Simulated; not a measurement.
# TiAl (101): what the settings of a slab run do, part 2 of 2

How much do vacuum, thickness, mesh, cutoff and the like matter for a slab of TiAl (101)? Settings are changed run by run, sound or not.

DFT r2SCAN, scalar-relativistic, plane waves, PAW. Earlier steps stand in the parts before.

### 7 Setting: field of 0.6 V/Å along c

input.yaml reads:

```yaml
crystal:
  lattice:
    - [2.810562101, 0.0, 0.0]
    - [0.0, 4.9420127935, 0.0]
    - [0.0, 0.0, 24.2471934301]
  atoms:
    - { symbol: Ti, position: [0.0, 0.3234287638, 0.3093141489] }
    - { symbol: Al, position: [0.5, 0.8234287638, 0.3093141489] }
    - { symbol: Ti, position: [0.0, 0.6468575275, 0.4046570745] }
    - { symbol: Al, position: [0.5, 0.1468575275, 0.4046570745] }
    - { symbol: Ti, position: [0.0, 0.9702862913, 0.5] }
    - { symbol: Al, position: [0.5, 0.4702862913, 0.5] }
    - { symbol: Ti, position: [0.0, 0.2937150551, 0.5953429255] }
    - { symbol: Al, position: [0.5, 0.7937150551, 0.5953429255] }
    - { symbol: Ti, position: [0.0, 0.6171438188, 0.6906858511] }
    - { symbol: Al, position: [0.5, 0.1171438188, 0.6906858511] }
basis:
  ecutwfc: 500
kpoints:
  mp_grid: { grid: [12, 7, 1] }
hamiltonian:
  xc: r2scan
scf:
  occupations: { method: gaussian, width: 0.1 }
  max_iter: 89
output:
  forces: true
  stress: true
  eigenvalues: true
efield:
  axis: 3
  dipole_correction: true
  ramp_width: 0.04
  amplitude: 0.6
```

On the command line:

```sh
> dft run input.yaml --threads 1 --pin off --max-ram 2560MiB --backend cpu --events-out ev --progress --plain --runs-dir out
```

The program printed (excerpt; [...] marks lines left out):

```text
Warning: RAYON_NUM_THREADS=1 ignored (pool sized by the plan → 1); use --threads N
[...]
Pseudopotentials: kind: paw
Pseudopotential: Ti, paw, valence charge 12, recommended cutoff 500 eV (meta_gga), Ti.paw
Pseudopotential: Al, paw, valence charge 3, recommended cutoff 500 eV (meta_gga), Al.paw
Functional definition: r2SCAN
[...]
Crystal: 10 atoms, lattice volume = 336.789 Å³
Basis set: ecut = 500 eV, 8501 PW (Γ), exchange–correlation on 96×160×720 points (64 copies of the dense FFT grid, shifted against one another)
Bands: 48, of which v1, the nominal top of the filled ones, is band 38 counted from 1 (37 counted from 0)
Symmetry: 2 space group operations
k-points: 28 of 84 (time reversal used)
[...]
Work function:   not extracted (applied field tilts the vacuum); planar V_es + V_field profile in the machine report
Levels:          The Fermi level and band energies are counted from a zero that moves with the ramp; work functions are not
[...]
--- Forces (eV/Å), atoms counted from 1 ---
  atom   1  Ti     0.00000000    -0.01637174     0.40271420
  atom   2  Al     0.00000000     0.08612038    -0.23395054
  atom   3  Ti     0.00000000    -0.04545329     0.03155729
  atom   4  Al     0.00000000     0.01075196    -0.18742728
  atom   5  Ti     0.00000000     0.00746171    -0.00496563
  atom   6  Al     0.00000000    -0.00528025     0.00264510
  atom   7  Ti     0.00000000     0.04430333    -0.07533349
  atom   8  Al     0.00000000     0.01051887     0.20597808
[...]
--- Stress (GPa, compression-positive) ---
       -0.608109       0.000000       0.000000
        0.000000      -1.668692      -0.257499
        0.000000      -0.257499      -0.366503
  P = ⅓ Tr σ = -0.8811 GPa (-8.811 kbar)
--- Band table (eV; the first three rows and the last of 28) ---
[...]
```

It took 4.8 min on 1 thread of Intel Xeon Platinum 8259CL at 2.50GHz (Skylake/Cascade Lake), shared host; peak memory 1.4 GiB.

### 8 Try: k mesh 1×7×1

input.yaml, as its differences from that of step 7:

```diff
@@ -19,3 +19,3 @@
 kpoints:
-  mp_grid: { grid: [12, 7, 1] }
+  mp_grid: { grid: [1, 7, 1] }
 hamiltonian:
@@ -24,3 +24,2 @@
   occupations: { method: gaussian, width: 0.1 }
-  max_iter: 89
 output:
@@ -33,2 +32 @@
   ramp_width: 0.04
-  amplitude: 0.6
```

On the command line:

```sh
> dft run input.yaml --threads 1 --pin off --max-ram 2560MiB --backend cpu --events-out ev --progress --plain --runs-dir out
```

The program printed (excerpt; [...] marks lines left out):

```text
Warning: RAYON_NUM_THREADS=1 ignored (pool sized by the plan → 1); use --threads N
[...]
[... 4 set-up lines as earlier in the session ...]
[...]
Crystal: 10 atoms, lattice volume = 336.789 Å³
Basis set: ecut = 500 eV, 8501 PW (Γ), exchange–correlation on 96×160×720 points (64 copies of the dense FFT grid, shifted against one another)
Bands: 48, of which v1, the nominal top of the filled ones, is band 38 counted from 1 (37 counted from 0)
[... 1 set-up line as earlier in the session ...]
k-points: 4 of 7 (time reversal used)
[...]
Entropy (-TS):   -0.083482 eV (-8.348 meV/atom)
Fermi energy:    2.585348 eV
Dipole field:    D = -0.000004 V/Å  (p = -0.000007 e·Å, saw-weighted, corrected)
Work function:   Φ+ = 5.2069 eV   Φ− = 5.2068 eV
Levels:          The Fermi level and band energies are counted from a zero that moves with the ramp; work functions are not
[...]
--- Forces (eV/Å), atoms counted from 1 ---
  atom   1  Ti     0.00000000    -0.53511939    -2.06814401
  atom   2  Al     0.00000000     0.11971799    -1.64628810
  atom   3  Ti     0.00000000    -0.05266069    -0.26247911
  atom   4  Al     0.00000000    -0.10700150    -0.18193343
  atom   5  Ti     0.00000000     0.00002661     0.00001210
  atom   6  Al     0.00000000    -0.00000496     0.00001136
  atom   7  Ti     0.00000000     0.05264425     0.26246980
  atom   8  Al     0.00000000     0.10700485     0.18192825
[...]
--- Stress (GPa, compression-positive) ---
      -39.719037       0.000000       0.000000
        0.000000      17.449836       2.178567
        0.000000       2.178565      17.317232
  P = ⅓ Tr σ = -1.6507 GPa (-16.507 kbar)
--- Band table (eV) ---
[...]
```

Run time: 36 s. Hardware: 1 thread of Intel Xeon Platinum 8259CL at 2.50GHz (Skylake/Cascade Lake), shared host; peak memory 1.2 GiB.

This gives work function 5.21 eV.

### 9 Try: k mesh 6×3×1

input.yaml, as its differences from that of step 8:

```diff
@@ -19,3 +19,3 @@
 kpoints:
-  mp_grid: { grid: [1, 7, 1] }
+  mp_grid: { grid: [6, 3, 1] }
 hamiltonian:
```

On the command line:

```sh
> dft run input.yaml --threads 1 --pin off --max-ram 2560MiB --backend cpu --events-out ev --progress --plain --runs-dir out
```

The program printed (excerpt; [...] marks lines left out):

```text
Warning: RAYON_NUM_THREADS=1 ignored (pool sized by the plan → 1); use --threads N
[...]
[... 4 set-up lines as earlier in the session ...]
[...]
Crystal: 10 atoms, lattice volume = 336.789 Å³
Basis set: ecut = 500 eV, 8501 PW (Γ), exchange–correlation on 96×160×720 points (64 copies of the dense FFT grid, shifted against one another)
Bands: 48, of which v1, the nominal top of the filled ones, is band 38 counted from 1 (37 counted from 0)
[... 1 set-up line as earlier in the session ...]
k-points: 8 of 18 (time reversal used)
[...]
Fermi energy:    3.192628 eV
Dipole field:    D = 0.000009 V/Å  (p = 0.000017 e·Å, saw-weighted, corrected)
Work function:   Φ+ = 4.2600 eV   Φ− = 4.2603 eV
Levels:          The Fermi level and band energies are counted from a zero that moves with the ramp; work functions are not
[...]
--- Forces (eV/Å), atoms counted from 1 ---
  atom   1  Ti     0.00000000     0.00453478     0.31208318
  atom   2  Al     0.00000000     0.12327550    -0.09747591
  atom   3  Ti     0.00000000    -0.02489870    -0.03188420
  atom   4  Al     0.00000000    -0.02086189    -0.21778481
  atom   5  Ti     0.00000000     0.00000180     0.00000033
  atom   6  Al     0.00000000    -0.00000343     0.00000028
  atom   7  Ti     0.00000000     0.02489490     0.03187156
  atom   8  Al     0.00000000     0.02086521     0.21778200
[...]
--- Stress (GPa, compression-positive) ---
       -0.217888       0.000000       0.000000
        0.000000      -1.876676      -0.461569
        0.000000      -0.461569      -0.395046
  P = ⅓ Tr σ = -0.8299 GPa (-8.299 kbar)
--- Band table (eV; the first three rows and the last of 8) ---
[...]
```

Run time: 40 s. Hardware: 1 thread of Intel Xeon Platinum 8259CL at 2.50GHz (Skylake/Cascade Lake), shared host; peak memory 1.2 GiB.

Read from this run: work function 4.26 eV.

### 10 Setting: vacuum of 3 Å

input.yaml reads:

```yaml
crystal:
  lattice:
    - [2.810562101, 0.0, 0.0]
    - [0.0, 4.9420127935, 0.0]
    - [0.0, 0.0, 12.2471934301]
  atoms:
    - { symbol: Ti, position: [0.0, 0.3234287638, 0.12247704] }
    - { symbol: Al, position: [0.5, 0.8234287638, 0.12247704] }
    - { symbol: Ti, position: [0.0, 0.6468575275, 0.31123852] }
    - { symbol: Al, position: [0.5, 0.1468575275, 0.31123852] }
    - { symbol: Ti, position: [0.0, 0.9702862913, 0.5] }
    - { symbol: Al, position: [0.5, 0.4702862913, 0.5] }
    - { symbol: Ti, position: [0.0, 0.2937150551, 0.68876148] }
    - { symbol: Al, position: [0.5, 0.7937150551, 0.68876148] }
    - { symbol: Ti, position: [0.0, 0.6171438188, 0.87752296] }
    - { symbol: Al, position: [0.5, 0.1171438188, 0.87752296] }
basis:
  ecutwfc: 500
kpoints:
  mp_grid: { grid: [12, 7, 1] }
hamiltonian:
  xc: r2scan
scf:
  occupations: { method: gaussian, width: 0.1 }
  max_iter: 77
output:
  forces: true
  stress: true
  eigenvalues: true
efield:
  axis: 3
  dipole_correction: true
  ramp_width: 0.04
```

On the command line:

```sh
> dft run input.yaml --threads 1 --pin off --max-ram 2560MiB --backend cpu --events-out ev --progress --plain --runs-dir out
```

The program printed (excerpt; [...] marks lines left out):

```text
Warning: RAYON_NUM_THREADS=1 ignored (pool sized by the plan → 1); use --threads N
[...]
[... 4 set-up lines as earlier in the session ...]
[...]
Crystal: 10 atoms, lattice volume = 170.111 Å³
Basis set: ecut = 500 eV, 4329 PW (Γ), exchange–correlation on 96×160×360 points (64 copies of the dense FFT grid, shifted against one another)
Bands: 48, of which v1, the nominal top of the filled ones, is band 38 counted from 1 (37 counted from 0)
[... 1 set-up line as earlier in the session ...]
k-points: 28 of 84 (time reversal used)
[...]
SCF iter   1: F=—  HF=-15227.185752 eV  |F-HF|=—  |Δ(HF+E_count)|=         —  Δρ=1.60e-2  dr2=1.65e0  dr2_τ=1.00e-1  ethr=1.77e-3  p=0.000 e·Å  D=9.16e-15 V/Å  ΔV_dip=-0.00 eV  dr2_dipole=1.10e-5  V_vac-E_F(+/−)=-5.45/-3.96 eV  ⟨swp⟩=6.6  Hψ=5770  notcnv=0
[...]
WARN: efield: at this solve's end the planar-averaged density reaches 7.29e-1 e/Å³ inside the ramp window [0.8983, 0.1017] (bound 1e-5 e/Å³); the window's nearer edge stands 0.26 Å from this solve's nearest atom along the axis. Its work functions, free energy, forces, stress, dipole, [...]
Dipole field:    D = 0.000688 V/Å  (p = 0.000647 e·Å, saw-weighted, corrected)
Work function:   Φ+ = -5.4754 eV (in doubt: plateau slope 1.6e1 eV/Å)   Φ− = -3.9701 eV (in doubt: plateau slope 1.6e1 eV/Å)
Levels:          The Fermi level and band energies are counted from a zero that moves with the ramp; work functions are not
Vacuum region:   at the solve's end the planar-averaged density reaches 7.29e-1 e/Å³ inside the ramp window [0.8983, 0.1017] (bound 1e-5 e/Å³)
[...]
--- Forces (eV/Å), atoms counted from 1 ---
  atom   1  Ti     0.00000000    -0.18882142    -0.98522232
  atom   2  Al     0.00000000    -0.05233511    -0.77282098
  atom   3  Ti     0.00000000     0.02464855    -0.07480301
  atom   4  Al     0.00000000     0.01709341    -0.15842036
  atom   5  Ti     0.00000000    -0.00003592    -0.00003947
  atom   6  Al     0.00000000     0.00002422    -0.00004251
  atom   7  Ti     0.00000000    -0.02468201     0.07466884
  atom   8  Al     0.00000000    -0.01707597     0.15828679
[...]
--- Stress (GPa, compression-positive) ---
       -0.881075       0.000000       0.000000
        0.000000      -1.463165      -1.206931
        0.000000      -1.206932      -7.274069
  P = ⅓ Tr σ = -3.2061 GPa (-32.061 kbar)
--- Band table (eV; the first three rows and the last of 28) ---
[...]
```

Wall time 58 s (1 thread of Intel Xeon Platinum 8259CL at 2.50GHz (Skylake/Cascade Lake), shared host); peak memory 0.82 GiB.

This gives work function -5.48 eV (top face), -3.97 eV (bottom face). The log marks the vacuum level as in doubt, so these levels are not sound.

### 11 What each setting did

This closing draws on all 2 parts.

| change | outcome | SCF cycles | time | ΔE (meV/atom) | Δγ (J/m²) | Δφ, top face (eV) | largest force (eV/Å) |
| --- | --- | --- | --- | --- | --- | --- | --- |
| base run | converged | 9 | 2 min | 0 | 0 | 0 | 0.375 |
| total charge -1 | refused | 0 | 0.03 s |  |  |  |  |
| occupations gaussian 1.5 eV | converged | 8 | 1.8 min | -16.1 | -0.093 | +0.15 | 0.335 |
| n_extra_bands = 0 | refused | 0 | 0.23 s |  |  |  |  |
| occupations gaussian 0.5 eV | converged | 8 | 89 s | -1.1 | -0.006 | +0.02 | 0.402 |
| occupations fermi-dirac 0.025 eV | converged | 9 | 93 s | -0.1 | -0.001 | 0.00 | 0.375 |
| field of 0.6 V/Å along c | converged with warnings | 22 | 4.8 min | -17.9 |  |  | 0.403 |
| k mesh 1×7×1 | converged | 15 | 36 s | -1977.0 | -11.402 | +0.94 | 2.136 |
| k mesh 6×3×1 | converged | 10 | 40 s | +4.7 | +0.027 | -0.01 | 0.312 |
| vacuum of 3 Å | converged with warnings | 16 | 58 s | -211.7 | -1.221 | -9.75 | 1.003 |

What this shows: Changes count from the base run, and γ keeps the base's bulk energy; total energies of different functionals are not compared. No result came from: total charge -1; n_extra_bands = 0. The surface energy moves most with k mesh 1×7×1 (-11.402 J/m²) and least with occupations fermi-dirac 0.025 eV (-0.001 J/m²). The work function is most disturbed by vacuum of 3 Å (-9.75 eV). A run that converges on a poor setting still gives a wrong number; convergence of the SCF says nothing on that.
